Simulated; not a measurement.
## Molecular dynamics of Na$_{8}$Li$_{7}$S$_{8}$, charge -1

input.yaml

```yaml
crystal:
  lattice:
    - [8.178892, 0.0, 0.0]
    - [0.0, 8.178892, 0.0]
    - [0.0, 0.0, 6.609043]
  atoms:
    - { symbol: Na, position: [0.25, 0.0, 0.648552] }
    - { symbol: Na, position: [0.0, 0.25, 0.351448] }
    - { symbol: Li, position: [0.25, 0.25, 0.0] }
    - { symbol: Li, position: [0.0, 0.0, 0.0] }
    - { symbol: S, position: [0.25, 0.0, 0.2167459] }
    - { symbol: S, position: [0.0, 0.25, 0.7832541] }
    - { symbol: Na, position: [0.25, 0.5, 0.648552] }
    - { symbol: Na, position: [0.0, 0.75, 0.351448] }
    - { symbol: Li, position: [0.25, 0.75, 0.0] }
    - { symbol: Li, position: [0.0, 0.5, 0.0] }
    - { symbol: S, position: [0.25, 0.5, 0.2167459] }
    - { symbol: S, position: [0.0, 0.75, 0.7832541] }
    - { symbol: Na, position: [0.75, 0.0, 0.648552] }
    - { symbol: Na, position: [0.5, 0.25, 0.351448] }
    - { symbol: Li, position: [0.75, 0.25, 0.0] }
    - { symbol: S, position: [0.75, 0.0, 0.2167459] }
    - { symbol: S, position: [0.5, 0.25, 0.7832541] }
    - { symbol: Na, position: [0.75, 0.5, 0.648552] }
    - { symbol: Na, position: [0.5, 0.75, 0.351448] }
    - { symbol: Li, position: [0.75, 0.75, 0.0] }
    - { symbol: Li, position: [0.5, 0.5, 0.0] }
    - { symbol: S, position: [0.75, 0.5, 0.2167459] }
    - { symbol: S, position: [0.5, 0.75, 0.7832541] }
total_charge: -1
basis:
  ecutwfc: 420.0
kpoints:
  mp_grid: { grid: [1, 1, 2] }
hamiltonian:
  xc: pbe
scf:
  occupations: { method: fermi_dirac, width: 0.05 }
  lower_state_search: "off"
md:
  timestep: 1
  n_steps: 160
  ensemble: nve
  temperature: 2400.0
  initial_velocities: maxwell_boltzmann
  seed: 812009
```

Command:

```bash
$ dft run input.yaml --threads 1 --pin off --max-ram 3072MiB --backend cpu --events-out ev --progress --plain --runs-dir out
```

It starts from an unrelaxed structure (largest force component 0.52 eV/Å).

Output, in part (step lines):

```
md step     0: t =     0.00 fs  T =  2400.0 K  F+E_penalty+E_count = -20562.21583475 eV  E_kin = 6.824928 eV  conserved = -20555.39090680 eV  (8 SCF iters)
md step     1: t =     1.00 fs  T =  2393.6 K  F+E_penalty+E_count = -20562.19766076 eV  E_kin = 6.806761 eV  conserved = -20555.39089997 eV  (6 SCF iters)
md step     2: t =     2.00 fs  T =  2375.4 K  F+E_penalty+E_count = -20562.14576949 eV  E_kin = 6.754895 eV  conserved = -20555.39087463 eV  (6 SCF iters)
md step     3: t =     3.00 fs  T =  2345.5 K  F+E_penalty+E_count = -20562.06065151 eV  E_kin = 6.669824 eV  conserved = -20555.39082795 eV  (6 SCF iters)
md step     4: t =     4.00 fs  T =  2304.2 K  F+E_penalty+E_count = -20561.94321824 eV  E_kin = 6.552463 eV  conserved = -20555.39075564 eV  (6 SCF iters)
md step     5: t =     5.00 fs  T =  2252.1 K  F+E_penalty+E_count = -20561.79487277 eV  E_kin = 6.404222 eV  conserved = -20555.39065074 eV  (3 SCF iters)
md step     6: t =     6.00 fs  T =  2189.8 K  F+E_penalty+E_count = -20561.61758809 eV  E_kin = 6.227079 eV  conserved = -20555.39050898 eV  (4 SCF iters)
md step     7: t =     7.00 fs  T =  2118.2 K  F+E_penalty+E_count = -20561.41398349 eV  E_kin = 6.023658 eV  conserved = -20555.39032572 eV  (3 SCF iters)
[... lines left out ...]
md step   160: t =   160.00 fs  T =  1178.3 K  F+E_penalty+E_count = -20558.73991680 eV  E_kin = 3.350794 eV  conserved = -20555.38912291 eV  (6 SCF iters)
```

The steps, from the saved trajectory:

```tsv
time (fs)	T (K)	potential energy less start (eV)	conserved less start (meV/atom)
0.0	2400	0.000	0.00
5.0	2252	0.421	0.01
10.0	1861	1.534	0.06
15.0	1402	2.840	0.14
20.0	1111	3.669	0.16
25.0	1061	3.811	0.12
30.0	1128	3.619	0.08
35.0	1178	3.477	0.06
40.0	1150	3.557	0.06
45.0	1033	3.889	0.07
50.0	877	4.333	0.11
55.0	802	4.547	0.13
60.0	868	4.359	0.11
65.0	1014	3.943	0.08
70.0	1146	3.568	0.05
75.0	1176	3.483	0.05
80.0	1111	3.667	0.09
85.0	1050	3.842	0.10
90.0	1045	3.855	0.10
95.0	1112	3.665	0.11
100.0	1259	3.246	0.09
105.0	1421	2.785	0.06
110.0	1505	2.548	0.06
115.0	1507	2.541	0.08
120.0	1493	2.581	0.08
125.0	1476	2.629	0.09
130.0	1457	2.682	0.09
135.0	1425	2.773	0.07
140.0	1334	3.033	0.06
145.0	1177	3.481	0.09
150.0	1052	3.836	0.14
155.0	1073	3.777	0.11
160.0	1178	3.476	0.08
```

The run went to its last step. The conserved energy stayed within 0.16 meV per atom of its start (net change 0.078 meV per atom), so the integration is sound. The temperature averaged 0.53 of the 2400 K drawn at the start: a run that starts near a minimum puts about half its kinetic energy into the potential. A run of 0.16 ps of so small a system gives no equilibrium averages. Limits of this set-up: coarse k mesh, charged cell in a uniform background, uncorrected.

Mean squared displacements from the first frame to the last, about the centre of mass: Na 0.28 Å², Li 0.15 Å², S 0.15 Å².

Last frame:

```xyz
23
Lattice="8.1789 0.0000 0.0000 0.0000 8.1789 0.0000 0.0000 0.0000 6.6090" Properties=species:S:1:pos:R:3
Na 2.327 -0.108 4.524
Na -0.146 2.244 2.652
Li 1.807 1.931 0.118
Li 0.197 -0.091 0.252
S 1.903 0.150 1.490
S -0.112 1.784 5.419
Na 2.384 4.015 3.801
Na 0.151 6.021 2.553
Li 2.578 6.094 0.168
Li -0.299 4.044 0.196
S 1.645 4.266 1.026
S -0.046 6.070 4.982
Na 6.074 -0.409 4.174
Na 4.246 1.556 2.379
Li 5.945 1.968 -0.369
S 6.453 0.183 1.770
S 4.019 2.003 4.955
Na 5.668 4.276 3.915
Na 4.022 6.894 2.033
Li 6.133 6.089 -0.063
Li 3.769 3.752 0.133
S 6.286 4.405 1.577
S 4.321 5.871 5.416
```

The run took 7.9 min on 1 thread of Arm Neoverse V2, with other jobs on the host, peak memory 0.66 GiB.
